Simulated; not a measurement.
# C₆H₁₂N₂O: single points with varied inputs, part 2 of 2

Gaussian basis; the settings change from run to run. Earlier steps stand in the parts before.

**6. RPBE/cc-pVDZ**

This run has coordinates scaled by 0.96, D3(BJ) dispersion, high accuracy.

Input file in.yaml:

```yaml
crystal:
  periodic: [false, false, false]
  atoms:
    - {symbol: C, position_ang: [2.319402, -0.575630, -2.608625]}
    - {symbol: N, position_ang: [2.684840, -0.114373, -1.353829]}
    - {symbol: C, position_ang: [1.803621, 0.076818, -0.526283]}
    - {symbol: C, position_ang: [0.438834, -0.112051, -0.672769]}
    - {symbol: C, position_ang: [-0.409327, 0.125955, 0.279393]}
    - {symbol: N, position_ang: [-1.684087, -0.211465, 0.240495]}
    - {symbol: C, position_ang: [-2.658306, 0.695432, 0.649256]}
    - {symbol: O, position_ang: [-0.033463, 0.720859, 1.369729]}
    - {symbol: C, position_ang: [-0.175762, -0.004332, 2.516856]}
    - {symbol: H, position_ang: [1.662874, 0.085329, -3.102445]}
    - {symbol: H, position_ang: [1.846070, -1.516983, -2.565549]}
    - {symbol: H, position_ang: [3.175297, -0.677822, -3.203430]}
    - {symbol: H, position_ang: [2.114242, 0.431697, 0.408663]}
    - {symbol: H, position_ang: [0.063813, -0.465832, -1.575906]}
    - {symbol: H, position_ang: [-1.911548, -0.694563, -0.566372]}
    - {symbol: H, position_ang: [-2.411747, 1.087754, 1.586059]}
    - {symbol: H, position_ang: [-2.769427, 1.501681, -0.019327]}
    - {symbol: H, position_ang: [-3.575149, 0.197701, 0.735693]}
    - {symbol: H, position_ang: [0.118038, 0.624289, 3.298367]}
    - {symbol: H, position_ang: [-1.166397, -0.315510, 2.665090]}
    - {symbol: H, position_ang: [0.448468, -0.848684, 2.490342]}
basis:
  gaussian: {orbitals: cc-pVDZ}
hamiltonian: {xc: {name: RPBE}, dispersion: d3bj}
accuracy: high
```

The run is started by

```bash
> dft run in.yaml --threads 5 --pin off --events-out ev --progress --plain --max-ram 66560MiB --backend cpu
```

Output:

```text
Functional definition: RPBE
  name "RPBE"
  cite "Hammer, Hansen & Nørskov, Phys. Rev. B 59, 7413 (1999) doi:10.1103/PhysRevB.59.7413"
  cite "Perdew, Burke & Ernzerhof, Phys. Rev. Lett. 77, 3865 (1996) doi:10.1103/PhysRevLett.77.3865"
  parameter kappa = 0.804
  parameter beta = 0.06672455060314922
  exchange = rpbe_x(kappa = kappa, mu = beta*pi^2/3)
  correlation = pbe_c(beta = beta)
4664 factors; integrals over basis functions are off by at most 4.6e-8 eV
mean field evaluation 1: about -11424.1221 eV, gradient 8.6e1 eV
mean field evaluation 2: about -11353.7519 eV, gradient 1.5e2 eV
mean field evaluation 4: about -11439.6931 eV, gradient 3.0e1 eV
mean field evaluation 8: about -11442.1784 eV, gradient 1.2e0 eV
mean field evaluation 16: about -11442.1642 eV, gradient 5.0e-4 eV
mean field -11442.16416584 eV, -420.4917773170 hartree, gradient 7.2e-8 eV, S^2 0.000000; 0 other end points of the search recorded, 0 dependent functions left out
reference -11442.16417063 eV, -420.4917774932 hartree; 35, 35 occupied and 151, 151 virtual orbitals, 4664 factors
Total energy: -11444.48027774 eV, -420.5768928598 hartree
```

Run time: 12 s. Hardware: 5 threads of AMD EPYC 7R13, shared host; peak memory 1.1 GiB.

**7. LC-wPBE/ANO-RCC-VTZP**

Set apart from the defaults: unrestricted orbitals, a point charge of -1.00 e beside it.

Input file in.yaml:

```yaml
crystal:
  periodic: [false, false, false]
  atoms:
    - {symbol: C, position_ang: [2.416044, -0.599615, -2.717317]}
    - {symbol: N, position_ang: [2.796708, -0.119139, -1.410238]}
    - {symbol: C, position_ang: [1.878772, 0.080019, -0.548211]}
    - {symbol: C, position_ang: [0.457119, -0.116719, -0.700801]}
    - {symbol: C, position_ang: [-0.426382, 0.131203, 0.291034]}
    - {symbol: N, position_ang: [-1.754257, -0.220276, 0.250516]}
    - {symbol: C, position_ang: [-2.769068, 0.724408, 0.676308]}
    - {symbol: O, position_ang: [-0.034857, 0.750894, 1.426801]}
    - {symbol: C, position_ang: [-0.183085, -0.004513, 2.621725]}
    - {symbol: H, position_ang: [1.732161, 0.088884, -3.231713]}
    - {symbol: H, position_ang: [1.922990, -1.580190, -2.672447]}
    - {symbol: H, position_ang: [3.307601, -0.706064, -3.336906]}
    - {symbol: H, position_ang: [2.202335, 0.449684, 0.425691]}
    - {symbol: H, position_ang: [0.066472, -0.485242, -1.641569]}
    - {symbol: H, position_ang: [-1.991196, -0.723503, -0.589971]}
    - {symbol: H, position_ang: [-2.512236, 1.133077, 1.652145]}
    - {symbol: H, position_ang: [-2.884820, 1.564251, -0.020132]}
    - {symbol: H, position_ang: [-3.724113, 0.205938, 0.766346]}
    - {symbol: H, position_ang: [0.122956, 0.650301, 3.435799]}
    - {symbol: H, position_ang: [-1.214996, -0.328656, 2.776136]}
    - {symbol: H, position_ang: [0.467154, -0.884045, 2.594107]}
basis:
  gaussian: {orbitals: ANO-RCC-VTZP, point_charges: [{charge: -1.00, position_ang: [6.326, 0.877, -0.417]}]}
magnetization: {spin_polarized: true, initial_magnetization: 0}
hamiltonian: {xc: {name: LC-wPBE}}
```

The run is started by

```bash
> dft run in.yaml --threads 5 --pin off --events-out ev --progress --plain --max-ram 66560MiB --backend cuda --devices 0, --max-vram 37GiB
```

Output, shortened:

```text
Functional definition: LC-wPBE
  name "LC-wPBE"
  cite "Vydrov & Scuseria, J. Chem. Phys. 125, 234109 (2006) doi:10.1063/1.2409292"
  cite "Heyd & Scuseria, J. Chem. Phys. 120, 7274 (2004) doi:10.1063/1.1668634"
  cite "Ernzerhof & Perdew, J. Chem. Phys. 109, 3313 (1998) doi:10.1063/1.476928"
  cite "Perdew, Burke & Ernzerhof, Phys. Rev. Lett. 77, 3865 (1996) doi:10.1103/PhysRevLett.77.3865"
  parent pbe
[...]
2644 factors; their error is unknown
1062 factors; integrals over basis functions are off by at most 1.7e-5 eV
[...]
mean field -11445.76321779 eV, -420.6240400368 hartree, gradient 6.0e-5 eV, S^2 0.000000; 1 other end points of the search recorded, 0 dependent functions left out
reference -11445.76321780 eV, -420.6240400373 hartree; 35, 35 occupied and 403, 403 virtual orbitals, 2644 factors
Total energy: -11445.76321780 eV, -420.6240400373 hartree
Relativity: scalar
```

Run time: 22 s. Hardware: 1 × H100 (card shared with other runs) with 5 threads of AMD EPYC 7R13, shared host; peak host memory 1.4 GiB.

⟨S²⟩ 0.000.

**8. PBE/cc-pVDZ**

This run has finite nuclei.

Edit in.yaml of step 7 so:

```diff
@@ -25,4 +25,3 @@
 basis:
-  gaussian: {orbitals: ANO-RCC-VTZP, point_charges: [{charge: -1.00, position_ang: [6.326, 0.877, -0.417]}]}
-magnetization: {spin_polarized: true, initial_magnetization: 0}
-hamiltonian: {xc: {name: LC-wPBE}}
+  gaussian: {orbitals: cc-pVDZ, nuclear_model: gaussian}
+hamiltonian: {xc: {name: PBE}}
```

The run is started by

```bash
> dft run in.yaml --threads 5 --pin off --events-out ev --progress --plain --max-ram 66560MiB --backend cpu
```

Output:

```text
Functional definition: PBE
  name "PBE"
  cite "Perdew, Burke & Ernzerhof, Phys. Rev. Lett. 77, 3865 (1996) doi:10.1103/PhysRevLett.77.3865"
  parent pbe
  parameter kappa = 0.804
  parameter beta = 0.06672455060314922
  exchange = pbe_x(kappa = kappa, mu = beta*pi^2/3)
  correlation = pbe_c(beta = beta)
2307 factors; their error is unknown
mean field evaluation 1: about -11412.5022 eV, gradient 8.3e1 eV
mean field evaluation 2: about -11386.3605 eV, gradient 1.3e2 eV
mean field evaluation 4: about -11429.3038 eV, gradient 9.1e0 eV
mean field evaluation 8: about -11429.4893 eV, gradient 2.5e-1 eV
mean field evaluation 16: about -11429.3915 eV, gradient 1.2e-3 eV
mean field -11429.39145172 eV, -420.0223887310 hartree, gradient 1.7e-5 eV, S^2 0.000000; 0 other end points of the search recorded, 0 dependent functions left out
reference -11429.39149529 eV, -420.0223903320 hartree; 35, 35 occupied and 151, 151 virtual orbitals, 2307 factors
Total energy: -11429.39149529 eV, -420.0223903320 hartree
```

It took 3.6 s on 5 threads of AMD EPYC 7R13, shared host; peak memory 0.32 GiB.

**9. PBEsol/aug-cc-pVDZ**

Set apart from the defaults: a point charge of 2.00 e beside it, D3(BJ) dispersion.

Edit in.yaml of step 8 so:

```diff
@@ -25,3 +25,4 @@
 basis:
-  gaussian: {orbitals: cc-pVDZ, nuclear_model: gaussian}
-hamiltonian: {xc: {name: PBE}}
+  gaussian: {orbitals: aug-cc-pVDZ, point_charges: [{charge: 2.00, position_ang: [7.442, -0.180, 0.975]}]}
+hamiltonian: {xc: {name: PBEsol}, dispersion: d3bj}
+output: {forces: true}
```

The run is started by

```bash
> dft run in.yaml --threads 5 --pin off --events-out ev --progress --plain --max-ram 66560MiB --backend cuda --devices 0, --max-vram 37GiB
```

Output, shortened:

```text
Functional definition: PBEsol
  name "PBEsol"
  cite "Perdew et al., Phys. Rev. Lett. 100, 136406 (2008) doi:10.1103/PhysRevLett.100.136406"
  cite "Perdew, Burke & Ernzerhof, Phys. Rev. Lett. 77, 3865 (1996) doi:10.1103/PhysRevLett.77.3865"
  parent pbesol
[...]
2791 factors; their error is unknown
[...]
mean field -11385.58411443 eV, -418.4124987791 hartree, gradient 4.1e-5 eV, S^2 0.000000; 1 other end points of the search recorded, 0 dependent functions left out
[...]
reference -11385.58423473 eV, -418.4125032003 hartree; 35, 35 occupied and 280, 280 virtual orbitals, 2791 factors
Total energy: -11385.78282785 eV, -418.4198013626 hartree
Atom 0 at     2.416044    -0.599615    -2.717317 Å, force     0.153544     0.077190     0.205978 eV/Å
Atom 1 at     2.796708    -0.119139    -1.410238 Å, force     1.795744    -0.207752    -0.740985 eV/Å
[...]
Atom 11 at     3.307601    -0.706064    -3.336906 Å, force     0.395260    -0.052692    -0.356833 eV/Å
Atom 12 at     2.202335     0.449684     0.425691 Å, force     0.063492     0.233923     0.606342 eV/Å
Atom 13 at     0.066472    -0.485242    -1.641569 Å, force    -0.189545    -0.174032    -0.542536 eV/Å
Atom 14 at    -1.991196    -0.723503    -0.589971 Å, force    -0.188688    -0.400121    -0.569992 eV/Å
Atom 15 at    -2.512236     1.133077     1.652145 Å, force     0.124509     0.203286     0.515131 eV/Å
Atom 16 at    -2.884820     1.564251    -0.020132 Å, force    -0.014101     0.329480    -0.340459 eV/Å
Atom 17 at    -3.724113     0.205938     0.766346 Å, force    -0.443544    -0.240462     0.060364 eV/Å
Atom 18 at     0.122956     0.650301     3.435799 Å, force     0.112078     0.353441     0.423378 eV/Å
Atom 19 at    -1.214996    -0.328656     2.776136 Å, force    -0.512304    -0.167289     0.098390 eV/Å
Atom 20 at     0.467154    -0.884045     2.594107 Å, force     0.321243    -0.488553    -0.038421 eV/Å
Dipole moment:    -1.920604    -0.119421     0.283336 e Å
```

Wall time 11 s (1 × H100 (card shared with other runs) with 5 threads of AMD EPYC 7R13, shared host); peak host memory 0.92 GiB.

Largest force 1.954 eV/Å, dipole 9.34 D.

**10. SVWN5/6-31G***

This run has density fitting with def2-universal-jkfit, a grid of angular degree 47, high accuracy.

Edit in.yaml of step 9 so:

```diff
@@ -25,4 +25,5 @@
 basis:
-  gaussian: {orbitals: aug-cc-pVDZ, point_charges: [{charge: 2.00, position_ang: [7.442, -0.180, 0.975]}]}
-hamiltonian: {xc: {name: PBEsol}, dispersion: d3bj}
+  gaussian: {orbitals: "6-31G*", fitting: {mean_field: def2-universal-jkfit}, final_grid: {core_spheres: 20, valence_spheres: 16, degree: 47}}
+hamiltonian: {xc: {name: SVWN5}}
+accuracy: high
 output: {forces: true}
```

The run is started by

```bash
> dft run in.yaml --threads 5 --pin off --events-out ev --progress --plain --max-ram 66560MiB --backend cpu
```

Output, shortened:

```text
Functional definition: SVWN5
  name "SVWN5"
  cite "Dirac, Proc. Camb. Phil. Soc. 26, 376 (1930) doi:10.1017/S0305004100016108"
  cite "Slater, Phys. Rev. 81, 385 (1951) doi:10.1103/PhysRev.81.385"
  cite "Vosko, Wilk & Nusair, Can. J. Phys. 58, 1200 (1980) doi:10.1139/p80-159"
[...]
897 factors; integrals over basis functions are off by at most 5.5e-2 eV
[...]
mean field -11344.89498816 eV, -416.9172009688 hartree, gradient 5.0e-8 eV, S^2 0.000000; 0 other end points of the search recorded, 0 dependent functions left out
[...]
reference -11344.89499134 eV, -416.9172010859 hartree; 35, 35 occupied and 124, 124 virtual orbitals, 897 factors
Total energy: -11344.89499134 eV, -416.9172010859 hartree
Atom 0 at     2.416044    -0.599615    -2.717317 Å, force     0.155747     0.232214     0.649235 eV/Å
[...]
Atom 11 at     3.307601    -0.706064    -3.336906 Å, force     0.352831    -0.057634    -0.289527 eV/Å
Atom 12 at     2.202335     0.449684     0.425691 Å, force     0.086902     0.187407     0.497798 eV/Å
Atom 13 at     0.066472    -0.485242    -1.641569 Å, force    -0.132621    -0.158780    -0.497510 eV/Å
Atom 14 at    -1.991196    -0.723503    -0.589971 Å, force    -0.164140    -0.367477    -0.561109 eV/Å
Atom 15 at    -2.512236     1.133077     1.652145 Å, force     0.172817     0.164770     0.434992 eV/Å
Atom 16 at    -2.884820     1.564251    -0.020132 Å, force    -0.051775     0.350640    -0.259253 eV/Å
Atom 17 at    -3.724113     0.205938     0.766346 Å, force    -0.389165    -0.188966     0.053189 eV/Å
Atom 18 at     0.122956     0.650301     3.435799 Å, force     0.128271     0.266229     0.338399 eV/Å
Atom 19 at    -1.214996    -0.328656     2.776136 Å, force    -0.487715    -0.152241     0.051503 eV/Å
Atom 20 at     0.467154    -0.884045     2.594107 Å, force     0.260785    -0.370062    -0.008442 eV/Å
Dipole moment:    -1.077539    -0.157607     0.263516 e Å
```

Wall time 2.8 s (5 threads of AMD EPYC 7R13, shared host); peak memory 0.29 GiB.

Largest force 0.863 eV/Å, dipole 5.38 D.

**11. All runs side by side**

| level | charge | multiplicity | geometry | functions | energy (eV) | time |
| --- | --- | --- | --- | --- | --- | --- |
| RPA/6-31G* | 0 | 1 | relaxed | 159 | -11421.962 | 11 s |
| MP2/def2-TZVPD | -1 | 2 | relaxed | 444 | -11418.691 | 12 s |
| revPBE0/cc-pVDZ | 1 | 2 | relaxed | 186 | -11432.331 | 15 s |
| BHLYP/def2-SVPD | 0 | 1 | relaxed | 279 | -11429.075 | 9.5 s |
| RPBE/cc-pVDZ | 0 | 1 | scaled | 186 | -11444.480 | 12 s |
| LC-wPBE/ANO-RCC-VTZP | 0 | 1 | relaxed, point charge | 438 | -11445.763 | 22 s |
| PBE/cc-pVDZ | 0 | 1 | relaxed | 186 | -11429.391 | 3.6 s |
| PBEsol/aug-cc-pVDZ | 0 | 1 | relaxed, point charge | 315 | -11385.783 | 11 s |
| SVWN5/6-31G* | 0 | 1 | relaxed | 159 | -11344.895 | 2.8 s |

**12. Summary of results**

This closing draws on all 2 parts.

| quantity | value |
| --- | --- |
| runs | 9 |
| quickest | SVWN5/6-31G*, 2.8 s |
| slowest | LC-wPBE/ANO-RCC-VTZP, 22 s |
| spread of total energies, same state and geometry | 84.5 eV |
| dipole, same state and geometry | 5.38 to 5.44 D |

What this shows: LC-wPBE/ANO-RCC-VTZP took 8 times as long as SVWN5/6-31G*. The jobs differ in tasks and options as well as level. The totals spread over 84 eV; they can't be compared across methods or bases. At the PBE0-D4/def2-TZVP geometry and in the same state, runs without warnings or point charges leave forces up to 0.86 eV/Å (SVWN5/6-31G*).
